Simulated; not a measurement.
**C₂H₆OZn: reading failed and doubtful runs**

3 inputs were typed for C₂H₆OZn. Each is run as it stands; the log then has to tell whether the result can be used.

Program: an electronic-structure code, Gaussian basis. Level of theory: the settings change from run to run. These are calculated values, not measurements.

## Step 1: The relaxed structure

The structure was relaxed beforehand with PBE0-D4 in a triple-zeta def2 set.

SMILES `CO[CH2][ZnH]`, 10 atoms, charge 0, spin multiplicity 1.

Atoms are counted from 1 here; the program's logs count them from 0.

Bond lengths: C1–O2 1.400 Å, C1–H5 1.091 Å, C1–H6 1.100 Å, C1–H7 1.100 Å, O2–C3 1.417 Å, C3–Zn4 1.964 Å, C3–H8 1.102 Å, C3–H9 1.102 Å, Zn4–H10 1.543 Å. Angles: O2–C1–H5 107.9°, O2–C1–H6 111.3°, O2–C1–H7 111.4°, H5–C1–H6 109.0°, H5–C1–H7 109.0°, H6–C1–H7 108.2°, C1–O2–C3 112.4°, O2–C3–Zn4 107.3°, O2–C3–H8 110.3°, O2–C3–H9 110.3°, Zn4–C3–H8 111.5°, Zn4–C3–H9 111.5°, H8–C3–H9 106.0°, C3–Zn4–H10 179.5°.

## Step 2: Attempt 1

in.yaml

```yaml
crystal:
  periodic: [false, false, false]
  atoms:
    - {symbol: C, position_ang: [-0.778691, 1.010622, 1.021982]}
    - {symbol: O, position_ang: [-0.365595, -0.247187, 0.565263]}
    - {symbol: C, position_ang: [0.426959, -0.163349, -0.606494]}
    - {symbol: Zn, position_ang: [0.918134, -1.996769, -1.109924]}
    - {symbol: H, position_ang: [-1.379432, 0.860924, 1.920831]}
    - {symbol: H, position_ang: [0.081726, 1.649351, 1.268582]}
    - {symbol: H, position_ang: [-1.386515, 1.530695, 0.267545]}
    - {symbol: H, position_ang: [1.318944, 0.457478, -0.421402]}
    - {symbol: H, position_ang: [-0.132699, 0.340428, -1.411672]}
    - {symbol: H, position_ang: [1.297169, -3.442194, -1.494703]}
basis:
  gaussian: {orbitals: def2-TZVP}
hamiltonian: {xc: {name: wB97X-D}}
accuracy: high
output: {forces: true}
```

Started as:

```sh
dft run in.yaml --threads 4 --pin off --events-out ev --progress --plain --max-ram 10444MiB
```

What it wrote:

```text
Error: YAML parse error: error: line 16 column 19: hamiltonian.xc: no functional is named "wB97X-D"; the names, which are not case-sensitive, are SVWN5, SPW92, PBE, PBE0, PBEsol, revPBE, revPBE0, RPBE, rPW86-PBE, HSE06, wPBEh, LC-wPBE, HISS, HF, BLYP, B3LYP, B3LYP5, BHLYP, CAM-B3LYP, r2SCAN, r2SCANh, r2SCAN0, r2SCAN50, B97, wB97, wB97X, wB97X-V, B97M-V, wB97M-V, B2PLYP, B2GP-PLYP, PBE0-DH, PBE-QIDH
  --> <input>:16:19
   |
14 | basis:
15 |   gaussian: {orbitals: def2-TZVP}
16 | hamiltonian: {xc: {name: wB97X-D}}
   |                   ^ hamiltonian.xc: no functional is named "wB97X-D"; the names, which are not case-sensitive, are SVWN5, SPW92, PBE, PBE0, PBEsol, revPBE, revPBE0, RPBE, rPW86-PBE, HSE06, wPBEh, LC-wPBE, HISS, HF, BLYP, B3LYP, B3LYP5, BHLYP, CAM-B3LYP, r2SCAN, r2SCANh, r2SCAN0, r2SCAN50, B97, wB97, wB97X, wB97X-V, B97M-V, wB97M-V, B2PLYP, B2GP-PLYP, PBE0-DH, PBE-QIDH
17 | accuracy: high
18 | output: {forces: true}
   |
```

Run time: 0.05 s. Hardware: 4 threads of Arm Neoverse V2, shared host.

**Diagnosis.** Refused before any calculation. The method's name isn't one that the program takes here. Cure: name a functional that the program knows.

## Step 3: Attempt 2

in.yaml

```yaml
crystal:
  periodic: [false, false, false]
  atoms:
    - {symbol: C, position_ang: [-0.778691, 1.010622, 1.021982]}
    - {symbol: O, position_ang: [-0.365595, -0.247187, 0.565263]}
    - {symbol: C, position_ang: [0.426959, -0.163349, -0.606494]}
    - {symbol: Zn, position_ang: [0.918134, -1.996769, -1.109924]}
    - {symbol: H, position_ang: [-1.379432, 0.860924, 1.920831]}
    - {symbol: H, position_ang: [0.081726, 1.649351, 1.268582]}
    - {symbol: H, position_ang: [-1.386515, 1.530695, 0.267545]}
    - {symbol: H, position_ang: [1.318944, 0.457478, -0.421402]}
    - {symbol: H, position_ang: [-0.132699, 0.340428, -1.411672]}
    - {symbol: H, position_ang: [1.297169, -3.442194, -1.494703]}
basis:
  gaussian: {orbitals: def2-mTZVP, fitting: {mean_field: def2-universal-jkfit}, nuclear_model: gaussian}
total_charge: -1
magnetization: {spin_polarized: true, initial_magnetization: 1}
hamiltonian: {xc: {name: wB97M-V}, dispersion: d4}
output: {forces: true}
```

Launched as before.

What it wrote:

```text
Error: invalid value for `hamiltonian.dispersion`: no damping is tabulated for this functional; type it, or the functional that lends it
```

Run time: 0.05 s. Hardware: 4 threads of Arm Neoverse V2, shared host.

Diagnosis: The program refused the input. The dispersion term doesn't go with the functional. It also asks for charge -1 and multiplicity 2, another species or state than the molecule above. To mend it, leave the dispersion key out, since this functional holds its own nonlocal correlation, and set charge and spin to those of the species named.

## Step 4: Attempt 3

in.yaml

```yaml
crystal:
  periodic: [false, false, false]
  atoms:
    - {symbol: C, position_ang: [-0.778691, 1.010622, 1.021982]}
    - {symbol: O, position_ang: [-0.365595, -0.247187, 0.565263]}
    - {symbol: C, position_ang: [0.426959, -0.163349, -0.606494]}
    - {symbol: Zn, position_ang: [0.918134, -1.996769, -1.109924]}
    - {symbol: H, position_ang: [-1.379432, 0.860924, 1.920831]}
    - {symbol: H, position_ang: [0.081726, 1.649351, 1.268582]}
    - {symbol: H, position_ang: [-1.386515, 1.530695, 0.267545]}
    - {symbol: H, position_ang: [1.318944, 0.457478, -0.421402]}
    - {symbol: H, position_ang: [-0.132699, 0.340428, -1.411672]}
    - {symbol: H, position_ang: [1.297169, -3.442194, -1.494703]}
basis:
  gaussian: {orbitals: cc-pVTZ, final_grid: {core_spheres: 8, valence_spheres: 7, degree: 23}}
hamiltonian: {xc: {name: HF}}
correlation: {method: mp2, frozen_orbitals: {C: 9}}
accuracy: high
```

Launched as before.

What it wrote:

```text
Functional definition: HF
  name "HF"
  cite "Fock, Z. Phys. 61, 126 (1930) doi:10.1007/BF01340294"
  parent pbe
  exchange = exact_x
  correlation = 0
Error: "frozen_orbitals" has no count for O
```

It took 0.05 s on 4 threads of Arm Neoverse V2, shared host.

Diagnosis: The program refused the input. Frozen orbitals are typed for one element alone, and the program wants a count for each. Cure: leave frozen_orbitals out, or give every element a count that its core really has.

## Step 5: Summary

```tsv
attempt	level	ended	cause	time
1	wB97X-D/def2-TZVP	refused	the method's name isn't one that the program takes here	0.05 s
2	wB97M-V/def2-mTZVP	refused	the dispersion term doesn't go with the functional	0.05 s
3	MP2/cc-pVTZ	refused	frozen orbitals are typed for one element alone, and the program wants a count for each	0.05 s
```

3 refused. A refusal costs next to no computing time.
